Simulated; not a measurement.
# AlGa (singlet): correlated methods under varied settings

Aim: run AlGa (singlet) at one geometry under a spread of methods and options, and see what each costs and gives.

Program: an electronic-structure code, Gaussian basis. Level of theory: the settings change from run to run. These are calculated values, not measurements.

8 further runs of the same task are left out: 3 that didn't finish, 5 set aside as unsound or not needed.

### 1 The geometry

The geometry is a PBE0/def2-TZVP stationary point (not a proven minimum). No spin-orbit coupling is included. The filled d shell of Ga may be among the frozen orbitals whatever the setting's name suggests; the logs give the count.

2 atoms, charge 0, spin multiplicity 1.

Atoms are counted from 1 here; the program's logs count them from 0.

No contacts short enough for the rule that draws bonds.

As a file:

```mol
AlGa
  3D, bonds by distance, orders not assigned

  2  0  0  0  0  0  0  0  0  0999 V2000
    0.0000    0.0000    0.0000 Al  0  0
    0.0000    0.0000    3.0185 Ga  0  0
M  END
```

### 2 CISDT/cc-pVDZ

in.yaml reads:

```yaml
crystal:
  periodic: [false, false, false]
  atoms:
    - {symbol: Al, position_ang: [0.000000, 0.000000, 0.000000]}
    - {symbol: Ga, position_ang: [0.000000, 0.000000, 3.018500]}
basis:
  gaussian: {orbitals: cc-pVDZ}
correlation: {active_space: {ras: {orbitals: [3, 0, 23], electrons: 6, max_holes: 3, max_particles: 3}, fixed_orbitals: true}}
output: {forces: true}
```

Run with:

```
$ dft run in.yaml --threads 1 --pin off --events-out ev --progress --plain --max-ram 2393MiB
```

Log:

```text
Functional definition: HF
  name "HF"
  cite "Fock, Z. Phys. 61, 126 (1930) doi:10.1007/BF01340294"
  parent pbe
  exchange = exact_x
  correlation = 0
506 factors; integrals over basis functions are off by at most 9.8e-4 eV
mean field evaluation 1: about -58914.3086 eV, gradient 4.2e0 eV
mean field evaluation 2: about -58914.3175 eV, gradient 4.3e0 eV
mean field evaluation 4: about -58914.5377 eV, gradient 2.8e-1 eV
mean field evaluation 8: about -58914.5398 eV, gradient 1.2e-5 eV
mean field evaluation 16: about -58913.5890 eV, gradient 2.1e-1 eV
mean field evaluation 32: about -58914.5398 eV, gradient 4.1e-2 eV
mean field evaluation 64: about -58913.5909 eV, gradient 1.0e-3 eV
mean field -58914.53985758 eV, -2165.0694060568 hartree, gradient 2.9e-6 eV, S^2 0.000000; 9 other end points of the search recorded, 0 dependent functions left out
reference -58914.53985758 eV, -2165.0694060568 hartree; 22, 22 occupied and 23, 23 virtual orbitals, 506 factors
state -58917.53539681 eV, -2165.1794900930 hartree
the calculation of the forces begins
Total energy: -58917.53539681 eV, -2165.1794900930 hartree
Atom 0 at     0.000000     0.000000     0.000000 Å, force    -0.000000     0.000000    -0.098596 eV/Å
Atom 1 at     0.000000     0.000000     3.018500 Å, force    -0.000000    -0.000000     0.098596 eV/Å
Dipole moment:     0.000000    -0.000000     0.039323 e Å
```

Wall time 1.8 s (1 thread of Intel Xeon Platinum 8488C, shared host).

From the report: 29,794 determinants.

### 3 MP2 on UHF/6-31G

in.yaml reads:

```yaml
crystal:
  periodic: [false, false, false]
  atoms:
    - {symbol: Al, position_ang: [0.000000, 0.000000, 0.000000]}
    - {symbol: Ga, position_ang: [0.000000, 0.000000, 3.018500]}
basis:
  gaussian: {orbitals: 6-31G}
magnetization: {spin_polarized: true, initial_magnetization: 0}
correlation: {method: mp2, electrons: all}
output: {forces: true}
```

Launched as before.

Log, cut to the lines that bear on the results:

```text
Functional definition: HF
  name "HF"
  cite "Fock, Z. Phys. 61, 126 (1930) doi:10.1007/BF01340294"
  parent pbe
[...]
388 factors; integrals over basis functions are off by at most 3.6e-4 eV
[...]
mean field -58906.32620442 eV, -2164.7675598705 hartree, gradient 9.8e-6 eV, S^2 1.038431; 24 other end points of the search recorded, 0 dependent functions left out
reference -58906.32620442 eV, -2164.7675598705 hartree; 22, 22 occupied and 20, 20 virtual orbitals, 388 factors
second order -7.11457345 eV of doubles, -0.00000000 eV of singles
[...]
Total energy: -58913.44077787 eV, -2165.0290156223 hartree
Atom 0 at     0.000000     0.000000     0.000000 Å, force     0.000000     0.000000     0.273805 eV/Å
Atom 1 at     0.000000     0.000000     3.018500 Å, force    -0.000000    -0.000000    -0.273805 eV/Å
Dipole moment:    -0.000000    -0.000000     0.068736 e Å
```

Wall time 5.5 s (1 thread of Intel Xeon Platinum 8488C, shared host).

From the report: ⟨S²⟩ of the determinant 1.038 (pure singlet: 0.00). The determinant is far from a pure spin state, so its energy mixes those of several spin states (harmless only where they are near-degenerate, as at dissociation).

### 4 CASSCF(6,5)/def2-mTZVP

in.yaml reads:

```yaml
crystal:
  periodic: [false, false, false]
  atoms:
    - {symbol: Al, position_ang: [0.000000, 0.000000, 0.000000]}
    - {symbol: Ga, position_ang: [0.000000, 0.000000, 3.018500]}
basis:
  gaussian: {orbitals: def2-mTZVP}
correlation: {active_space: {window: {electrons: 6, orbitals: 5}, states: [{multiplicity: 1, weights: [1, 1]}, {multiplicity: 3, weights: [1]}], root: 1}}
scf: {lower_state_search: off}
```

Launched as before.

Log, cut to the lines that bear on the results:

```text
Functional definition: HF
  name "HF"
  cite "Fock, Z. Phys. 61, 126 (1930) doi:10.1007/BF01340294"
  parent pbe
[...]
832 factors; integrals over basis functions are off by at most 1.8e-7 eV
[...]
mean field -58915.32158056 eV, -2165.0981338464 hartree, gradient 8.2e-6 eV, S^2 0.000000; 0 other end points of the search recorded, 0 dependent functions left out
reference -58915.32158056 eV, -2165.0981338464 hartree; 22, 22 occupied and 36, 36 virtual orbitals, 832 factors
state -58915.79404200 eV, -2165.1154964841 hartree
state -58915.46805263 eV, -2165.1035165956 hartree
state -58916.05519277 eV, -2165.1250935979 hartree
Total energy: -58915.46805263 eV, -2165.1035165956 hartree
Checks for a lower state left out: stability, starts, cluster_reference, orbital_swaps, neighbouring_geometries, increment
```

Wall time 1.3 s (1 thread of Intel Xeon Platinum 8488C, shared host).

From the report: 100 determinants; active occupations (of the averaged states) 2.00, 1.95, 1.31, 0.69, 0.06.

### 5 BCCD on RHF/def2-SVPD

in.yaml reads:

```yaml
crystal:
  periodic: [false, false, false]
  atoms:
    - {symbol: Al, position_ang: [0.000000, 0.000000, 0.000000]}
    - {symbol: Ga, position_ang: [0.000000, 0.000000, 3.018500]}
basis:
  gaussian: {orbitals: def2-SVPD}
magnetization: {spin_polarized: false}
correlation: {method: bccd, electrons: outside_noble_gas, diis_vectors: 4}
```

Launched as before.

Log, cut to the lines that bear on the results:

```text
Functional definition: HF
  name "HF"
  cite "Fock, Z. Phys. 61, 126 (1930) doi:10.1007/BF01340294"
  parent pbe
[...]
573 factors; integrals over basis functions are off by at most 6.2e-4 eV
[...]
mean field -58906.42780854 eV, -2164.7712937531 hartree, gradient 3.5e-6 eV, S^2 0.000000; 10 other end points of the search recorded, 0 dependent functions left out; unrestricted orbitals would lower it
determinant -58906.42780854 eV, -2164.7712937531 hartree, with singles and doubles -58909.57135496 eV, -2164.8868169532 hartree
determinant -58905.40634228 eV, -2164.7337555604 hartree, with singles and doubles -58909.02787896 eV, -2164.8668445787 hartree
determinant -58906.42780854 eV, -2164.7712937531 hartree, with singles and doubles -58909.55558300 eV, -2164.8862373444 hartree
determinant -58905.40634228 eV, -2164.7337555604 hartree, with singles and doubles -58909.01462307 eV, -2164.8663574337 hartree
19 core orbitals not correlated: weight in the atoms' cores, before any rotation towards them, 1.000 or more for the frozen orbitals, at most 0.000 for the correlated occupied ones
reference -58906.42780854 eV, -2164.7712937531 hartree; 3, 3 occupied and 40, 40 virtual orbitals, 573 factors
second order -2.22960429 eV of doubles, -0.00000000 eV of singles
cycle   1  -3.12705987 eV  change    7.1e-4 eV  update   3.7e-3
[...]
cycle  10  -3.12546163 eV  change    2.0e-7 eV  update   3.0e-6
Total energy: -58909.55327017 eV, -2164.8861523495 hartree
```

It took 2.4 s on 1 thread of Intel Xeon Platinum 8488C, shared host.

From the report: correlation -3.1255 eV; largest double amplitude 0.10.

### 6 CCSDT(Q) on RHF/def2-SVPD

in.yaml, as its differences from that of step 5:

```diff
@@ -8,2 +8,5 @@
 magnetization: {spin_polarized: false}
-correlation: {method: bccd, electrons: outside_noble_gas, diis_vectors: 4}
+hamiltonian: {pseudopotentials: {relativity: none}}
+correlation: {method: ccsdt_q, electrons: outside_noble_gas, diis_vectors: 4}
+accuracy: high
+output: {forces: true}
```

Launched as before.

Log, cut to the lines that bear on the results:

```text
Functional definition: HF
  name "HF"
  cite "Fock, Z. Phys. 61, 126 (1930) doi:10.1007/BF01340294"
  parent pbe
[...]
996 factors; integrals over basis functions are off by at most 4.5e-9 eV
[...]
mean field -58906.42781185 eV, -2164.7712938746 hartree, gradient 9.4e-8 eV, S^2 0.000000; 9 other end points of the search recorded, 0 dependent functions left out; unrestricted orbitals would lower it
determinant -58906.42781185 eV, -2164.7712938746 hartree, with singles and doubles -58909.57137380 eV, -2164.8868176455 hartree
determinant -58905.40634557 eV, -2164.7337556812 hartree, with singles and doubles -58909.02790054 eV, -2164.8668453717 hartree
determinant -58906.42781185 eV, -2164.7712938746 hartree, with singles and doubles -58909.55559878 eV, -2164.8862379244 hartree
determinant -58905.40634557 eV, -2164.7337556812 hartree, with singles and doubles -58909.01464203 eV, -2164.8663581304 hartree
[...]
19 core orbitals not correlated: weight in the atoms' cores, before any rotation towards them, 1.000 or more for the frozen orbitals, at most 0.000 for the correlated occupied ones
reference -58906.42781185 eV, -2164.7712938746 hartree; 3, 3 occupied and 40, 40 virtual orbitals, 996 factors
second order -2.22962926 eV of doubles, -0.00000000 eV of singles
cycle   1  -2.78047571 eV  change   -5.5e-1 eV  update   9.7e-2
[...]
cycle  48  -3.26467326 eV  change   1.9e-10 eV  update  7.0e-10
perturbative correction -0.01253577 eV, -0.0004606811 hartree
[...]
Total energy: -58909.70502088 eV, -2164.8917290851 hartree
Atom 0 at     0.000000     0.000000     0.000000 Å, force    -0.000000    -0.000000     0.030948 eV/Å
Atom 1 at     0.000000     0.000000     3.018500 Å, force     0.000000     0.000000    -0.030948 eV/Å
Dipole moment:    -0.000000     0.000000     0.027384 e Å
```

Wall time 47 s (1 thread of Intel Xeon Platinum 8488C, shared host); peak memory 0.99 GiB.

From the report: correlation -3.2772 eV; T1 0.019; largest double amplitude 0.17.

### 7 CCSDT(Q)/B on UHF/6-31G*

in.yaml reads:

```yaml
crystal:
  periodic: [false, false, false]
  atoms:
    - {symbol: Al, position_ang: [0.000000, 0.000000, 0.000000]}
    - {symbol: Ga, position_ang: [0.000000, 0.000000, 3.018500]}
basis:
  gaussian: {orbitals: "6-31G*"}
magnetization: {spin_polarized: true, initial_magnetization: 0}
correlation: {method: ccsdt_q_b, electrons: outside_noble_gas}
```

Launched as before.

Log, cut to the lines that bear on the results:

```text
Functional definition: HF
  name "HF"
  cite "Fock, Z. Phys. 61, 126 (1930) doi:10.1007/BF01340294"
  parent pbe
[...]
816 factors; integrals over basis functions are off by at most 1.1e-7 eV
[...]
mean field -58907.89629832 eV, -2164.8252597570 hartree, gradient 1.6e-6 eV, S^2 1.064514; 31 other end points of the search recorded, 0 dependent functions left out
determinant -58907.89629832 eV, -2164.8252597570 hartree, with singles and doubles -58910.51571795 eV, -2164.9215216528 hartree
determinant -58907.78088868 eV, -2164.8210185310 hartree, with singles and doubles -58910.45807621 eV, -2164.9194033582 hartree
determinant -58907.33466592 eV, -2164.8046201471 hartree, with singles and doubles -58910.02911518 eV, -2164.9036393311 hartree
determinant -58907.13445954 eV, -2164.7972626983 hartree, with singles and doubles -58909.79802605 eV, -2164.8951469619 hartree
[...]
determinant -58907.39555267 eV, -2164.8068576940 hartree, with singles and doubles -58910.41606246 eV, -2164.9178593813 hartree
determinant -58906.43001721 eV, -2164.7713749200 hartree, with singles and doubles -58909.86556469 eV, -2164.8976289613 hartree
19 core orbitals not correlated: weight in the atoms' cores, before any rotation towards them, 1.000 or more for the frozen orbitals, at most 0.000 for the correlated occupied ones
reference -58907.89629832 eV, -2164.8252597570 hartree; 3, 3 occupied and 32, 32 virtual orbitals, 816 factors
second order -1.77163636 eV of doubles, -0.00000000 eV of singles
cycle   1  -2.25151295 eV  change   -4.8e-1 eV  update   9.3e-2
[...]
cycle  45  -2.81938290 eV  change    1.2e-7 eV  update   1.4e-7
perturbative correction -0.03738064 eV, -0.0013737131 hartree
WARN: the results are in doubt because among natural orbitals full CI differs from the method by +0.311 eV
Total energy: -58910.75306185 eV, -2164.9302438805 hartree
In doubt: among natural orbitals full CI differs from the method by +0.311 eV
```

It took 41 s on 1 thread of Intel Xeon Platinum 8488C, shared host.

From the report: ⟨S²⟩ of the determinant 1.065 (pure singlet: 0.00); correlation -2.8568 eV; T1 0.060; largest double amplitude 0.49. The determinant is far from a pure spin state, so its energy mixes those of several spin states (harmless only where they are near-degenerate, as at dissociation). The program marks this result as in doubt; its last lines say why.

### 8 The runs in one table

Where basis and cores are those of an earlier FCI/cc-pVDZ run (-58917.8246 eV), and the state is the same kind, the miss against it is given. † marks a result that the program doubts.

| level | correlated | functions | energy (eV) | from FCI (meV) | time |
| --- | --- | --- | --- | --- | --- |
| CISDT/cc-pVDZ | outside noble gas | 45 | -58917.5354 | 289.2 | 1.8 s |
| MP2 on UHF/6-31G | all | 42 | -58913.4408 |  | 5.5 s |
| CASSCF(6,5)/def2-mTZVP (excited root 1 of an average) |  | 58 | -58915.4681 |  | 1.3 s |
| BCCD on RHF/def2-SVPD | outside noble gas | 62 | -58909.5533 |  | 2.4 s |
| CCSDT(Q) on RHF/def2-SVPD | outside noble gas | 62 | -58909.7050 |  | 47 s |
| CCSDT(Q)/B on UHF/6-31G* † | outside noble gas | 54 | -58910.7531 |  | 41 s |

### 9 Results

| quantity | value |
| --- | --- |
| runs | 6 |
| quickest | CASSCF(6,5)/def2-mTZVP (excited root 1 of an average), 1.3 s |
| slowest | CCSDT(Q) on RHF/def2-SVPD, 47 s |

In words: Total energies in different bases, with other cores or another treatment of relativity can't be set against each other. CCSDT(Q) on RHF/def2-SVPD took 37 times as long as CASSCF(6,5)/def2-mTZVP (excited root 1 of an average); the jobs differ in more than the method.
